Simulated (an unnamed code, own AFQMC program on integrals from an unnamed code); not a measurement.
# PdGe (triplet): AFQMC on the coupled-cluster ladder, def2-TZVP, part 2 of 2

unnamed code, Gaussian basis, and an in-house AFQMC program on its integrals; all values are calculated; def2-TZVP, frozen cores. Earlier steps stand in the parts before.

### Step 8. CCSD(T) on UHF

in.yaml

```yaml
crystal:
  periodic: [false, false, false]
  atoms:
    - {symbol: Pd, position_ang: [0.000000, 0.000000, 0.000000]}
    - {symbol: Ge, position_ang: [0.000000, 0.000000, 2.190000]}
basis:
  gaussian: {orbitals: def2-TZVPP}
magnetization: {spin_polarized: true, initial_magnetization: 2}
correlation: {method: ccsd_t, electrons: outside_noble_gas}
```

Command:

```
dft run in.yaml --threads 1 --pin off --events-out ev --progress --plain --max-ram 24576MiB --backend cuda --devices 0, --max-vram 18GiB
```

Log, cut to the lines that bear on the results:

```text
Functional definition: HF
  name "HF"
  cite "Fock, Z. Phys. 61, 126 (1930) doi:10.1007/BF01340294"
  parent pbe
[...]
731 factors; integrals over basis functions are off by at most 1.1e-3 eV
[...]
mean field -59929.65550263 eV, -2202.3742179422 hartree, gradient 2.3e-6 eV, S^2 2.066160; 35 other end points of the search recorded, 0 dependent functions left out
determinant -59929.65550263 eV, -2202.3742179422 hartree, with singles and doubles -59941.55239579 eV, -2202.8114207019 hartree
determinant -59929.17164516 eV, -2202.3564365082 hartree, with singles and doubles -59940.66619162 eV, -2202.7788532991 hartree
determinant -59928.98631755 eV, -2202.3496258442 hartree, with singles and doubles -59939.53289324 eV, -2202.7372053519 hartree
determinant -59928.82877459 eV, -2202.3438362471 hartree, with singles and doubles -59940.16113940 eV, -2202.7602929726 hartree
[...]
determinant -59926.93630675 eV, -2202.2742893367 hartree, with singles and doubles -59938.21555828 eV, -2202.6887941850 hartree
determinant -59926.64154574 eV, -2202.2634570694 hartree, with singles and doubles -59937.08251180 eV, -2202.6471554951 hartree
determinant -59926.33149453 eV, -2202.2520628975 hartree, with singles and doubles -59937.36953913 eV, -2202.6577035548 hartree
18 core orbitals not correlated: weight in the atoms' cores, before any rotation towards them, 1.000 or more for the frozen orbitals, at most 0.000 for the correlated occupied ones
reference -59929.65550263 eV, -2202.3742179422 hartree; 8, 6 occupied and 78, 80 virtual orbitals, 731 factors
second order -12.69869532 eV of doubles, -0.00000000 eV of singles
cycle   1  -11.90270675 eV  change   -5.8e-3 eV  update   5.0e-3
[...]
cycle  13  -11.90729409 eV  change   -1.8e-6 eV  update   7.6e-6
perturbative correction -0.72984452 eV, -0.0268212913 hartree
Total energy: -59942.29264124 eV, -2202.8386242203 hartree
```

Run time: 22 s. Hardware: 1 × NVIDIA H100 80GB HBM3 with 1 thread of AMD EPYC 7R13 (Zen 3), shared host; peak host memory 1.7 GiB.

From the report: ⟨S²⟩ of the determinant 2.066 (pure triplet: 2.00); correlation -12.6371 eV; T1 0.040; largest double amplitude 0.04.

### Step 9. wB97M-V (unrestricted)

in.yaml

```yaml
crystal:
  periodic: [false, false, false]
  atoms:
    - {symbol: Pd, position_ang: [0.000000, 0.000000, 0.000000]}
    - {symbol: Ge, position_ang: [0.000000, 0.000000, 2.190000]}
basis:
  gaussian: {orbitals: def2-TZVP}
magnetization: {spin_polarized: true, initial_magnetization: 2}
hamiltonian: {xc: {name: wB97M-V}}
output: {orbitals: {seedname: orbitals}}
```

Command:

```
dft run in.yaml --threads 1 --pin off --events-out ev --progress --plain --max-ram 8192MiB --backend cpu
```

Log, cut to the lines that bear on the results:

```text
Functional definition: wB97M-V
  name "wB97M-V"
  cite "Mardirossian & Head-Gordon, J. Chem. Phys. 144, 214110 (2016) doi:10.1063/1.4952647"
  cite "Becke, J. Chem. Phys. 107, 8554 (1997) doi:10.1063/1.475007"
  cite "Vydrov & Van Voorhis, J. Chem. Phys. 133, 244103 (2010) doi:10.1063/1.3521275"
  # Of w^i u^j: cxij and so on, Table III.
[...]
  gx(w, u) = 1 - cx + cx01*u + cx10*w
  gss(w, u) = css00 + css04*u^4 + css10*w + css20*w^2 + css43*w^4*u^3
  gos(w, u) = cos00 + cos10*w + (cos20 + cos21*u)*w^2 + (cos60 + cos61*u)*w^6
[...]
      + integral(e_c_pw_mod_opposite_spin*gos(b97_w_opposite, b97_u_opposite)) + vv10(b, c)
709 factors; integrals over basis functions are off by at most 9.9e-4 eV
142 factors; integrals over basis functions are off by at most 7.9e-5 eV
[...]
mean field -59992.29258564 eV, -2204.6760882859 hartree, gradient 3.8e-5 eV, S^2 2.017284; 1 other end points of the search recorded, 0 dependent functions left out
reference -59992.29262418 eV, -2204.6760897023 hartree; 26, 24 occupied and 62, 64 virtual orbitals, 709 factors
Total energy: -59992.29262418 eV, -2204.6760897023 hartree
```

It took 21 s on 1 thread of AMD EPYC 7R13 (Zen 3), shared host; peak memory 1.7 GiB.

From the report: ⟨S²⟩ of the determinant 2.017 (pure triplet: 2.00).

### Step 10. B2PLYP (unrestricted)

Edit in.yaml of step 9 so:

```diff
@@ -8,3 +8,3 @@
 magnetization: {spin_polarized: true, initial_magnetization: 2}
-hamiltonian: {xc: {name: wB97M-V}}
-output: {orbitals: {seedname: orbitals}}
+hamiltonian: {xc: {name: B2PLYP}}
+correlation: {electrons: outside_noble_gas}
```

The command is unchanged.

Log, cut to the lines that bear on the results:

```text
Functional definition: B2PLYP
  name "B2PLYP"
  cite "Grimme, J. Chem. Phys. 124, 034108 (2006) doi:10.1063/1.2148954"
  cite "Becke, Phys. Rev. A 38, 3098 (1988) doi:10.1103/PhysRevA.38.3098"
  cite "Lee, Yang & Parr, Phys. Rev. B 37, 785 (1988) doi:10.1103/PhysRevB.37.785"
[...]
709 factors; integrals over basis functions are off by at most 9.9e-4 eV
[...]
mean field -59977.38326227 eV, -2204.1281807580 hartree, gradient 9.1e-6 eV, S^2 2.023353; 4 other end points of the search recorded, 0 dependent functions left out
18 core orbitals not correlated: weight in the atoms' cores, before any rotation towards them, 1.000 or more for the frozen orbitals, at most 0.000 for the correlated occupied ones
reference -59977.38337928 eV, -2204.1281850581 hartree; 8, 6 occupied and 62, 64 virtual orbitals, 709 factors
second order -13.11653736 eV of doubles, -0.00000000 eV of singles
Total energy: -59980.92484437 eV, -2204.2583314996 hartree
```

It took 11 s on 1 thread of AMD EPYC 7R13 (Zen 3), shared host; peak memory 1.7 GiB.

From the report: ⟨S²⟩ of the determinant 2.023 (pure triplet: 2.00).

### Step 11. CCSD(T) on UHF

in.yaml

```yaml
crystal:
  periodic: [false, false, false]
  atoms:
    - {symbol: Pd, position_ang: [0.000000, 0.000000, 0.000000]}
    - {symbol: Ge, position_ang: [0.000000, 0.000000, 2.190000]}
basis:
  gaussian: {orbitals: "def2-QZVPP.json"}
magnetization: {spin_polarized: true, initial_magnetization: 2}
correlation: {method: ccsd_t, electrons: outside_noble_gas}
```

Command:

```
dft run in.yaml --threads 1 --pin off --events-out ev --progress --plain --max-ram 24576MiB --backend cuda --devices 0, --max-vram 18GiB
```

Log, cut to the lines that bear on the results:

```text
Functional definition: HF
  name "HF"
  cite "Fock, Z. Phys. 61, 126 (1930) doi:10.1007/BF01340294"
  parent pbe
[...]
1214 factors; integrals over basis functions are off by at most 1.1e-3 eV
[...]
mean field -59930.84600406 eV, -2202.4179680629 hartree, gradient 2.4e-6 eV, S^2 2.069107; 33 other end points of the search recorded, 0 dependent functions left out
determinant -59930.84600406 eV, -2202.4179680629 hartree, with singles and doubles -59943.67564594 eV, -2202.8894487055 hartree
determinant -59930.36106079 eV, -2202.4001467264 hartree, with singles and doubles -59942.75150223 eV, -2202.8554870506 hartree
determinant -59930.17622341 eV, -2202.3933540779 hartree, with singles and doubles -59941.58880249 eV, -2202.8127586234 hartree
determinant -59930.02399175 eV, -2202.3877596674 hartree, with singles and doubles -59942.31000497 eV, -2202.8392623255 hartree
[...]
determinant -59928.47923514 eV, -2202.3309909093 hartree, with singles and doubles -59941.40212055 eV, -2202.8058981885 hartree
determinant -59928.15581602 eV, -2202.3191054758 hartree, with singles and doubles -59940.39316579 eV, -2202.7688197849 hartree
determinant -59927.58486152 eV, -2202.2981232847 hartree, with singles and doubles -59939.49841182 eV, -2202.7359381830 hartree
18 core orbitals not correlated: weight in the atoms' cores, before any rotation towards them, 1.000 or more for the frozen orbitals, at most 0.000 for the correlated occupied ones
reference -59930.84600406 eV, -2202.4179680629 hartree; 8, 6 occupied and 151, 153 virtual orbitals, 1214 factors
second order -13.69610453 eV of doubles, -0.00000000 eV of singles
cycle   1  -12.65472985 eV  change   -5.9e-1 eV  update   2.3e-2
[...]
cycle  15  -12.69169214 eV  change    2.9e-6 eV  update   8.1e-6
perturbative correction -0.88814193 eV, -0.0326386139 hartree
Total energy: -59944.42583813 eV, -2202.9170177602 hartree
```

Wall time 37 s (1 × NVIDIA H100 80GB HBM3 with 1 thread of AMD EPYC 7R13 (Zen 3), shared host); peak host memory 1.7 GiB.

From the report: ⟨S²⟩ of the determinant 2.069 (pure triplet: 2.00); correlation -13.5798 eV; T1 0.041; largest double amplitude 0.03.

### Step 12. Phaseless AFQMC, CISD trial on UHF

It reads the integrals that the CCSD(T) run on this determinant wrote.

Command:

```
afqmc ham --method phaseless --trial cisd --walkers 2800 --populations 20 --least-time 60 --time-step 0.005 --steps-per-block 50 --equilibration-blocks 40 --max-blocks 4000 --target-error 0.00022 --factor-cut 1e-05 --start spin_pure --seed 4344 --release-times 0.24,0.6,1.2,1.8,2.6 --release-step 0.04 --release-every 3 --taylor-order 6
```

Log:

```text
orbitals 70  electrons 8 6  factors 585 of 709
reference energy -2202.37356219 Eh
CCSD correlation -0.36579837 Eh in 19 cycles, weight of the determinant in the CISD state 0.8232
energy of the start -2202.737141 Eh
 block  time / (1/Eh)  mean weight  energy / Eh
     1     0.250  1.0001  -2202.734882
     2     0.500  1.0001  -2202.740517
     3     0.750  1.0001  -2202.744786
     4     1.000  1.0000  -2202.749824
     5     1.250  0.9993  -2202.749167
     6     1.500  0.9999  -2202.750454
     7     1.750  0.9995  -2202.751371
     8     2.000  1.0000  -2202.752784
     9     2.250  1.0000  -2202.754190
    10     2.500  1.0002  -2202.755878
    13     3.250  1.0002  -2202.759367
    19     4.750  0.9998  -2202.757001
    25     6.250  1.0004  -2202.758381
    31     7.750  0.9998  -2202.759015
    37     9.250  1.0000  -2202.758950
    43    10.750  1.0002  -2202.759132
    49    12.250  1.0004  -2202.758252
    55    13.750  0.9999  -2202.759693
    61    15.250  0.9998  -2202.758829
    67    16.750  1.0000  -2202.755459
    73    18.250  0.9994  -2202.758351
    79    19.750  0.9994  -2202.761010
    85    21.250  1.0004  -2202.756420
    91    22.750  0.9994  -2202.754511
    97    24.250  1.0004  -2202.758126
   103    25.750  1.0004  -2202.758939
   109    27.250  1.0005  -2202.762109
   115    28.750  1.0002  -2202.754206
   121    30.250  1.0006  -2202.755004
   127    31.750  0.9994  -2202.760003
   133    33.250  0.9998  -2202.759571
   139    34.750  1.0006  -2202.756064
   145    36.250  0.9998  -2202.759407
   151    37.750  1.0004  -2202.756026
   157    39.250  1.0002  -2202.756566
   163    40.750  1.0001  -2202.759127
   169    42.250  0.9993  -2202.756955
   175    43.750  1.0005  -2202.755461
   181    45.250  0.9996  -2202.758843
   187    46.750  0.9992  -2202.757889
   193    48.250  0.9999  -2202.758531
   199    49.750  1.0006  -2202.758585
   205    51.250  1.0004  -2202.759529
   211    52.750  0.9998  -2202.757367
   217    54.250  0.9999  -2202.754316
   223    55.750  1.0002  -2202.758839
   229    57.250  1.0001  -2202.757640
   235    58.750  0.9992  -2202.756728
   241    60.250  1.0004  -2202.759931
   247    61.750  1.0006  -2202.760457
   253    63.250  1.0006  -2202.757404
   259    64.750  1.0001  -2202.755033
   265    66.250  0.9996  -2202.757451
error from the spread of 20 populations
released: time / (1/Eh)  energy / Eh  error  mean overlap
  0.24  -2202.758884  0.000304  0.9980
  0.60  -2202.759378  0.000274  0.9974
  1.20  -2202.759793  0.000332  0.9959
  1.80  -2202.759974  0.000606  0.9916
  2.60  -2202.760010  0.000613  0.9980
energy -2202.757893 +/- 0.000257 Eh
```

Energy -59940.0958 ± 0.0070 eV. Caveats: constraint bias not in the error.

### Step 13. AFQMC on the ladder

On the UHF determinant, counted from CCSDT(Q) (a yardstick, not exact):

```csv
level,energy (eV),from CCSDT(Q) (kJ/mol),statistical error (kJ/mol)
HF,-59929.6377,+1017.3,
MP2,-59939.9365,+23.6,
CCSD,-59939.5915,+56.9,
CCSD(T),-59940.1229,+5.7,
CCSDT(Q),-59940.1816,0.0,
"Phaseless AFQMC, CISD trial, step 0.005, 2800 walkers",-59940.0958,+8.3,0.7
```

The functionals' totals stand on their own zeros and serve differences with other points: PBE -59989.920 eV; r2SCAN -59998.585 eV; PBE0 -59990.213 eV; B3LYP -60000.185 eV; wB97M-V -59992.293 eV; B2PLYP -59980.925 eV.

### Step 14. Results

This closing draws on all 2 parts.

| quantity | value |
| --- | --- |
| CCSD(T) on UHF from CCSDT(Q) | +5.7 kJ/mol |
| Phaseless AFQMC, CISD trial on UHF from CCSDT(Q) | +8.3 ± 0.7 kJ/mol |

On UHF the phaseless walk with the CISD trial lies +8.3 kJ/mol from CCSDT(Q), 12 times its error bar. Error bars are statistical and leave out the constraint, the time step and what remains of the start. Pd carries a core potential, and spin-orbit coupling is left out.
